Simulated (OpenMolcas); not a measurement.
**Co⁴⁺ among point charges: CASSCF levels and susceptibility**

Aim: the splitting of the states of Co⁴⁺ in the field of 4 point charges, its lowest levels with spin-orbit coupling and its magnetic susceptibility.

Program: OpenMolcas 26.06. Level of theory: state-averaged CASSCF, spin-orbit coupling by RASSI with atomic mean-field integrals. These are calculated values, not measurements, unless marked.

1 further run of the same task is left out (set aside as unsound or not needed).

### Step 1. The system

| Item | Value |
| --- | --- |
| Species | Co⁴⁺ (cobalt, Z = 27, 23 electrons) |
| Basis | ANO-RCC-VTZP [6s5p3d2f1g], 59 functions |
| Scalar Hamiltonian | DKH2, point nucleus |
| Inactive shells | 1s 2s 2p 3s 3p |
| Active space | 5 electrons in 5 orbitals (3d) |
| Some configurations of this space | 3d⁵ |
| Orbitals | optimised for each spin and parity, averaged over all roots |

Outer shells as boxes (Hund's rule):

3d5
```
3d [↑ ][↑ ][↑ ][↑ ][↑ ]
```

The ion sits among 4 point charges of -3 e arranged as a square (D4h), 1.73 Å from the ion.

Each step is its own input file, run in one work folder so that later steps find the files of earlier ones. Labels, J, g values, rates, χT and fits are worked out afterwards by a script from the matrices that RASSI stores. The input lists half of the charges; inversion (Group=XYZ) makes the rest.

### Step 2. One- and two-electron integrals

a.inp

```
&GATEWAY
Coord
1

Co 0.0 0.0 0.0
Basis=ANO-RCC-VTZP
Group=XYZ
NoMove
AngMom=0.0 0.0 0.0
AMFI
XField
2 Angstrom 0
1.730000 0.000000 0.000000 -3.000000
0.000000 1.730000 0.000000 -3.000000
&SEWARD
```

The log of the run:

```text
Basis set label: CO.ANO-RCC...6S5P3D2F1G.

      Electronic valence basis set:
      ------------------
      Associated Effective Charge  27.000000 au
      Associated Actual Charge     27.000000 au
      Nuclear Model: Point charge

      Shell  nPrim  nBasis  Cartesian Spherical Contaminant
         s      21       6        X
         p      15       5        X
         d      10       3                 X
         f       6       2                 X
         g       4       1                 X
                  Relativistic Douglas-Kroll-Hess integrals:
                    - DKH order of Hamiltonian: 2
                    - DKH order of Properties : 0
                  Atomic mean-field integrals
```

### Step 3. Reference wave functions, sextets of even parity, 1 root

a.inp

```
&RASSCF
FileOrb=start.orb
Symmetry=1
Spin=6
nActEl=5 0 0
Inactive=3 6
Ras2=5 0
CIRoot=1 1 1
SDav=1
CIMx=300
Iter=120 100
PrWF=0.3
OrbListing=Nothing
MaxOrb=0
>>> COPY $Project.JobIph JOB001
```

start.orb holds the contracted functions of the basis, ordered by shell, or the orbitals of the step before.

The log of the run, cut to the lines that bear on the results:

```text
[...]
      Number of active orbitals                  5
[...]
      Spin quantum number                      2.5
[...]
      Active orbitals                            5   0
[...]
      Number of CSFs                             1
      Number of root(s) required                 1
[...]
      Convergence after 13 iterations
[...]
      Natural orbitals and occupation numbers for root  1
      sym 1:   1.000000   1.000000   1.000000   1.000000   1.000000
::    RASSCF root number  1 Total energy:  -1402.74868344
```

### Step 4. CASSCF: quartets of even parity, 24 roots

a.inp

```
&RASSCF
FileOrb=start.orb
Symmetry=1
Spin=4
nActEl=5 0 0
Inactive=3 6
Ras2=5 0
CIRoot=24 24 1
SDav=24
CIMx=300
Iter=120 100
PrWF=0.3
OrbListing=Nothing
MaxOrb=0
>>> COPY $Project.JobIph JOB002
```

The log of the run, cut to the lines that bear on the results:

```text
[...]
      Number of active orbitals                  5
[...]
      Spin quantum number                      1.5
[...]
      Active orbitals                            5   0
[...]
      Number of CSFs                            24
      Number of root(s) required                24
[...]
      Convergence after 11 iterations
[...]
      Natural orbitals and occupation numbers for root  1
      sym 1:   0.100676   1.000000   1.000000   1.000000   1.899324
      Natural orbitals and occupation numbers for root  2
      sym 1:   1.790893   0.940924   0.208828   1.039412   1.019943
      Natural orbitals and occupation numbers for root  3
      sym 1:   0.940924   1.039412   1.019943   1.790893   0.208828
::    RASSCF root number  1 Total energy:  -1402.61646348
::    RASSCF root number  2 Total energy:  -1402.60130564
::    RASSCF root number  3 Total energy:  -1402.60130564
[...]
::    RASSCF root number 21 Total energy:  -1402.38638009
::    RASSCF root number 22 Total energy:  -1402.37868480
::    RASSCF root number 23 Total energy:  -1402.37868479
::    RASSCF root number 24 Total energy:  -1402.35870085
```

### Step 5. CASSCF: doublets of even parity, 75 roots

a.inp

```
&RASSCF
FileOrb=start.orb
Symmetry=1
Spin=2
nActEl=5 0 0
Inactive=3 6
Ras2=5 0
CIRoot=75 75 1
SDav=75
CIMx=300
Iter=120 100
PrWF=0.3
OrbListing=Nothing
MaxOrb=0
>>> COPY $Project.JobIph JOB003
```

The log of the run, cut to the lines that bear on the results:

```text
[...]
      Number of active orbitals                  5
[...]
      Spin quantum number                      0.5
[...]
      Active orbitals                            5   0
[...]
      Number of CSFs                            75
      Number of root(s) required                75
[...]
      Convergence after  8 iterations
[...]
      Natural orbitals and occupation numbers for root  1
      sym 1:   1.759104   0.944539   1.095688   0.986717   0.213952
      Natural orbitals and occupation numbers for root  2
      sym 1:   1.759104   0.944539   1.095688   0.986717   0.213952
      Natural orbitals and occupation numbers for root  3
      sym 1:   1.161970   0.898798   1.440852   1.161970   0.336410
::    RASSCF root number  1 Total energy:  -1402.52274771
::    RASSCF root number  2 Total energy:  -1402.52274770
::    RASSCF root number  3 Total energy:  -1402.51609528
[...]
::    RASSCF root number 27 Total energy:  -1402.45614793
::    RASSCF root number 28 Total energy:  -1402.45040044
::    RASSCF root number 29 Total energy:  -1402.44845283
::    RASSCF root number 30 Total energy:  -1402.44845283
```

### Step 6. State interaction with spin-orbit coupling

a.inp

```
&RASSI
NrOfJobIphs=3 1 24 75
1
1 2 3 4 5 6 7 8 9 10 11 12 13 14 15 16 17 18 19 20 21 22 23 24
1 2 3 4 5 6 7 8 9 10 11 12 13 14 15 16 17 18 19 20 21 22 23 24 25 26 27
28 29 30 31 32 33 34 35 36 37 38 39 40 41 42 43 44 45 46 47 48 49 50 51
52 53 54 55 56 57 58 59 60 61 62 63 64 65 66 67 68 69 70 71 72 73 74 75
IphNames
JOB001
JOB002
JOB003
EJob
SpinOrbit
DIPRint=1.0
SOCoupling=1000.0
Subsets=2
Property=9
'ANGMOM' 1 'ANGMOM' 2 'ANGMOM' 3 'MLTPL  1' 1 'MLTPL  1' 2 'MLTPL  1' 3
'AMFI' 1 'AMFI' 2 'AMFI' 3
SOProperty=3
'ANGMOM' 1 'ANGMOM' 2 'ANGMOM' 3
```

The log of the run:

```text
SPIN-FREE ENERGIES:
  (Shifted by EMIN (a.u.) =      -1402.7486834406)

 SF State       Relative EMIN(au)   Rel lowest level(eV)    D:o, cm**(-1)      L_eff

     1             0.0000000000        0.0000000000              0.0000         0.0
     2             0.1322199617        3.5978884472          29018.9274         3.1
     3             0.1473777966        4.0103541484          32345.6876         3.4
     4             0.1473777966        4.0103541484          32345.6876         3.4
     5             0.1478070247        4.0220340393          32439.8923         3.2
     6             0.1635412385        4.4501838089          35893.1530         3.4
     7             0.1684479089        4.5837011115          36970.0427         2.7
     8             0.1684479113        4.5837011777          36970.0432         2.7
     9             0.1801127548        4.9011177392          39530.1805         3.6
    10             0.1844992037        5.0204790940          40492.8947         3.1
    11             0.1844992059        5.0204791549          40492.8952         3.1
    12             0.1912600254        5.2044504233          41976.7236         4.0
    13             0.2124190646        5.7802172133          46620.5959         2.9
    14             0.2127836436        5.7901379137          46700.6117         2.8
    26             0.2259357287        6.1480243807          49587.1608         5.0
    27             0.2259357393        6.1480246681          49587.1631         5.0
    15             0.2295527384        6.2464482294          50381.0026         2.2
    16             0.2320776324        6.3151540946          50935.1528         1.9
    28             0.2325881630        6.3290463401          51047.2013         5.2
    29             0.2330270821        6.3409899368          51143.5329         5.3
    30             0.2396919065        6.5223490475          52606.2928         5.2
    31             0.2425282384        6.5995295708          53228.7957         5.0
    32             0.2425282452        6.5995297551          53228.7972         5.0
    33             0.2460726028        6.6959766387          54006.6938         5.1
    34             0.2493523269        6.7852224788          54726.5100         4.0
    35             0.2493523417        6.7852228818          54726.5133         4.0
    36             0.2515208249        6.8442303162          55202.4403         4.5
    37             0.2568664092        6.9896910754          56375.6605         3.5
    38             0.2578147521        7.0154968006          56583.7977         5.0
    39             0.2585126111        7.0344865091          56736.9600         3.4
    40             0.2585126234        7.0344868446          56736.9627         3.4
    41             0.2588179006        7.0427938610          56803.9633         5.6
    17             0.2606226349        7.0919031815          57200.0567         1.9
    18             0.2606226378        7.0919032617          57200.0574         1.9
    42             0.2635024879        7.1702679748          57832.1114         4.8
    43             0.2644406518        7.1957967154          58038.0146         5.3
    44             0.2644406586        7.1957968994          58038.0161         5.3
    45             0.2667485191        7.2585969837          58544.5329         4.1
    46             0.2697564411        7.3404467105          59204.6955         4.2
    47             0.2711216011        7.3775946069          59504.3135         4.2
Eigenvalues of complex Hamiltonian:
   -----------------------------------
  (Shifted by EMIN (a.u.) =      -1402.7486834406)

 SO State       Relative EMIN(au)   Rel lowest level(eV)    D:o, cm**(-1)     J-value

     1            -0.0002109758        0.0000000000              0.0000         2.5
     2            -0.0002109758        0.0000000000              0.0000         2.5
     3            -0.0002075995        0.0000918757              0.7410         2.1
     4            -0.0002075995        0.0000918757              0.7410         2.1
     5            -0.0002009351        0.0002732215              2.2037         1.2
     6            -0.0002009351        0.0002732215              2.2037         1.2
     7             0.1312810406        3.5780800466          28859.1618         2.8
     8             0.1312810406        3.5780800466          28859.1618         2.8
     9             0.1315697315        3.5859357256          28922.5222         3.2
    10             0.1315697315        3.5859357256          28922.5222         3.2
    11             0.1467732271        3.9996439170          32259.3037         2.6
    12             0.1467732271        3.9996439170          32259.3037         2.6
    13             0.1467862341        3.9999978551          32262.1584         3.3
    14             0.1467862341        3.9999978551          32262.1584         3.3
    15             0.1470876504        4.0081998120          32328.3117         3.1
    16             0.1470876504        4.0081998120          32328.3117         3.1
    17             0.1471978670        4.0111989582          32352.5014         2.6
    18             0.1471978670        4.0111989582          32352.5014         2.6
    19             0.1477314458        4.0257183765          32469.6084         2.6
    20             0.1477314458        4.0257183765          32469.6084         2.6
    21             0.1481717105        4.0376985904          32566.2354         2.7
    22             0.1481717105        4.0376985904          32566.2354         2.7
    23             0.1631068010        4.4441031051          35844.1089         3.7
    24             0.1631068010        4.4441031051          35844.1089         3.7
    25             0.1633352051        4.4503182996          35894.2378         3.6
    26             0.1633352051        4.4503182996          35894.2378         3.6
    27             0.1656711403        4.5138823321          36406.9163         2.6
    28             0.1656711403        4.5138823321          36406.9163         2.6
    29             0.1674073757        4.5611277051          36787.9759         2.8
    30             0.1674073757        4.5611277051          36787.9759         2.8
    31             0.1693092564        4.6128805150          37205.3905         2.7
    32             0.1693092564        4.6128805150          37205.3905         2.7
    33             0.1713703846        4.6689666699          37657.7558         2.4
    34             0.1713703846        4.6689666699          37657.7558         2.4
    35             0.1798178840        4.8988348404          39511.7676         1.8
    36             0.1798178840        4.8988348404          39511.7676         1.8
    37             0.1799930600        4.9036016227          39550.2143         2.2
    38             0.1799930600        4.9036016227          39550.2143         2.2
    39             0.1831230452        4.9887728575          40237.1667         3.2
    40             0.1831230452        4.9887728575          40237.1667         3.2
    41             0.1837168581        5.0049313308          40367.4936         3.6
Weights of the five most important spin-orbit-free states for each spin-orbit state.

 SO State  Total energy (au)           Spin-free states, spin, and weights
 -------------------------------------------------------------------------------------------------------
    1        -0.000211       1 2.5  0.9990   16 1.5  0.0004    9 1.5  0.0002    7 1.5  0.0001    8 1.5  0.0001
    2        -0.000211       1 2.5  0.9990   16 1.5  0.0004    9 1.5  0.0002    8 1.5  0.0001    7 1.5  0.0001
    3        -0.000208       1 2.5  0.9990   16 1.5  0.0003    9 1.5  0.0001    7 1.5  0.0001    8 1.5  0.0001
    4        -0.000208       1 2.5  0.9990   16 1.5  0.0003    9 1.5  0.0001    8 1.5  0.0001    7 1.5  0.0001
    5        -0.000201       1 2.5  0.9990    8 1.5  0.0002    7 1.5  0.0002   17 1.5  0.0001   18 1.5  0.0001
    6        -0.000201       1 2.5  0.9990    8 1.5  0.0002    7 1.5  0.0002   17 1.5  0.0001   18 1.5  0.0001
    7         0.131281       2 1.5  0.9548    5 1.5  0.0327    3 1.5  0.0047    4 1.5  0.0047    8 1.5  0.0004
    8         0.131281       2 1.5  0.9548    5 1.5  0.0327    3 1.5  0.0047    4 1.5  0.0047    8 1.5  0.0004
    9         0.131570       2 1.5  0.9721    4 1.5  0.0107    3 1.5  0.0107    5 1.5  0.0040   10 1.5  0.0004
   10         0.131570       2 1.5  0.9721    4 1.5  0.0107    3 1.5  0.0107    5 1.5  0.0040   10 1.5  0.0004
   11         0.146773       3 1.5  0.4892    4 1.5  0.4892    7 1.5  0.0087    8 1.5  0.0087    9 1.5  0.0012
   12         0.146773       3 1.5  0.4892    4 1.5  0.4892    7 1.5  0.0087    8 1.5  0.0087    9 1.5  0.0012
```

These steps took 30 s in all on 1 thread, shared host.

Spin-free states, with their symmetry labels:

| state | degeneracy | E (cm-1) | free-ion L (%) |
| --- | --- | --- | --- |
| 6A1 | 1 | 0 | S (100) |
| 4B1 | 1 | 29019 | G (45) |
| 4E | 2 | 32346 | G (65) |
| 4B2 | 1 | 32440 | G (52) |
| 4A1 | 1 | 35893 | G (87) |
| 4E | 2 | 36970 | G (38) |
| 4A2 | 1 | 39530 | G (79) |
| 4E | 2 | 40493 | G (68) |
| 4A1 | 1 | 41977 | G (100) |
| 4B1 | 1 | 46621 | D (53) |
| 4B2 | 1 | 46701 | D (57) |
| 2E | 2 | 49587 | I (55) |
| 4A1 | 1 | 50381 | D (87) |
| 4A2 | 1 | 50935 | P (80) |
| 2A1 | 1 | 51047 | I (64) |
| 2A2 | 1 | 51144 | I (65) |
| 2A1 | 1 | 52606 | I (73) |
| 2E | 2 | 53229 | I (63) |
| 2B2 | 1 | 54007 | I (67) |
| 2E | 2 | 54727 | F (29) |
| 2B1 | 1 | 55202 | I (41) |
| 2A2 | 1 | 56376 | F (63) |
| 2B2 | 1 | 56584 | I (68) |
| 2E | 2 | 56737 | F (70) |

With spin-orbit coupling:

```json
{"E (cm-1)": "0.0", "Degeneracy": "2", "Label": "E1/2", "2S+1": "6", "g": "2.00 6.01 6.01"}
{"E (cm-1)": "0.7", "Degeneracy": "2", "Label": "E3/2", "2S+1": "6", "g": "0.01 0.01 6.01"}
{"E (cm-1)": "2.2", "Degeneracy": "2", "Label": "E3/2", "2S+1": "6", "g": "0.01 0.01 10.01"}
{"E (cm-1)": "28859", "Degeneracy": "2", "Label": "E1/2", "2S+1": "4", "g": "0.00 0.00 4.56"}
{"E (cm-1)": "28923", "Degeneracy": "2", "Label": "E3/2", "2S+1": "4", "g": "1.49 4.41 4.41"}
{"E (cm-1)": "32259", "Degeneracy": "2", "Label": "E1/2", "2S+1": "4", "g": "0.65 0.65 8.95"}
{"E (cm-1)": "32262", "Degeneracy": "2", "Label": "E3/2", "2S+1": "4", "g": "1.98 4.17 4.17"}
{"E (cm-1)": "32328", "Degeneracy": "2", "Label": "E1/2", "2S+1": "4", "g": "0.59 0.59 5.80"}
{"E (cm-1)": "32353", "Degeneracy": "2", "Label": "E3/2", "2S+1": "4", "g": "1.63 2.08 2.08"}
{"E (cm-1)": "32470", "Degeneracy": "2", "Label": "E3/2", "2S+1": "4", "g": "2.51 2.65 2.65"}
{"E (cm-1)": "32566", "Degeneracy": "2", "Label": "E1/2", "2S+1": "4", "g": "0.01 0.01 7.29"}
{"E (cm-1)": "35844", "Degeneracy": "2", "Label": "E1/2", "2S+1": "4", "g": "2.08 3.67 3.67"}
{"E (cm-1)": "35894", "Degeneracy": "2", "Label": "E3/2", "2S+1": "4", "g": "0.00 0.00 6.00"}
{"E (cm-1)": "36407", "Degeneracy": "2", "Label": "E1/2", "2S+1": "4", "g": "0.32 0.32 6.78"}
{"E (cm-1)": "36788", "Degeneracy": "2", "Label": "E1/2", "2S+1": "4", "g": "0.51 0.51 2.15"}
{"E (cm-1)": "37205", "Degeneracy": "2", "Label": "E3/2", "2S+1": "4", "g": "0.35 0.35 2.33"}
{"E (cm-1)": "37658", "Degeneracy": "2", "Label": "E3/2", "2S+1": "4", "g": "0.02 0.02 6.72"}
{"E (cm-1)": "39512", "Degeneracy": "2", "Label": "E3/2", "2S+1": "4", "g": "0.00 0.00 5.82"}
{"E (cm-1)": "39550", "Degeneracy": "2", "Label": "E1/2", "2S+1": "4", "g": "1.93 3.90 3.90"}
{"E (cm-1)": "40237", "Degeneracy": "2", "Label": "E1/2", "2S+1": "4", "g": "0.51 0.51 3.99"}
{"E (cm-1)": "40367", "Degeneracy": "2", "Label": "E1/2", "2S+1": "4", "g": "0.00 0.32 0.32"}
{"E (cm-1)": "40539", "Degeneracy": "2", "Label": "E3/2", "2S+1": "4", "g": "0.09 0.09 3.98"}
{"E (cm-1)": "40748", "Degeneracy": "2", "Label": "E3/2", "2S+1": "4", "g": "0.06 0.06 7.98"}
{"E (cm-1)": "41963", "Degeneracy": "2", "Label": "E3/2", "2S+1": "4", "g": "0.00 0.00 6.20"}
```

The table of states holds 24 of 76 computed; the rest, higher up, is left out. Principal g values are given for doublets only; a zero marks a field direction without first-order Zeeman splitting.

Powder χT (cm³ K/mol): 4.30 at 2 K, 4.37 at 5 K, 4.38 at 10 K, 4.38 at 20 K, 4.38 at 50 K, 4.38 at 100 K, 4.38 at 150 K, 4.38 at 200 K, 4.38 at 250 K, 4.38 at 300 K.

Orbitals of the lowest block (energies include the constant potential of the surroundings):

| shell | space | energy (hartree) | mean occupation | ⟨r²⟩ (bohr²) |
| --- | --- | --- | --- | --- |
| 1s | inactive | -284.3608 | 2.000 | 0.00421 |
| 2s | inactive | -34.1068 | 2.000 | 0.0761 |
| 2p | inactive | -28.8753 | 6.000 | 0.0618 |
| 3s | inactive | -3.1659 | 2.000 | 0.683 |
| 3p | inactive | -1.5467 | 6.000 | 0.744 |
| 3d | RAS2 |  | 5.000 | 1.08 |

### Step 7. What came out

| quantity | value |
| --- | --- |
| method | CASSCF |
| spin-free ground state | 6A1, 1-fold in its orbital part |
| lowest level | 2-fold E1/2, g = 2.00, 6.01, 6.01 |
| next level | 0.7 cm⁻¹ |
| χT at 300 K | 4.38 cm³ K/mol |
| effective moment at 300 K | 5.92 μB |

In words: The spin-free ground state (6A1) comes to 100 % from free-ion S terms and keeps the highest spin of the shell. χT at 300 K is 4.38, against 4.39 cm³ K/mol for the spin alone, as a half-filled shell (L = 0) has no orbital moment. An active space of the d shell alone favours high spin; real ions in strong fields can be low spin. The field of point charges can differ much from that of real complexes. With metal d orbitals alone active, the gaps between spin states are rough; where two lie within a few thousand cm-1, their order is open. Point charges carry no covalency, so the field is a model and not that of real ligands.
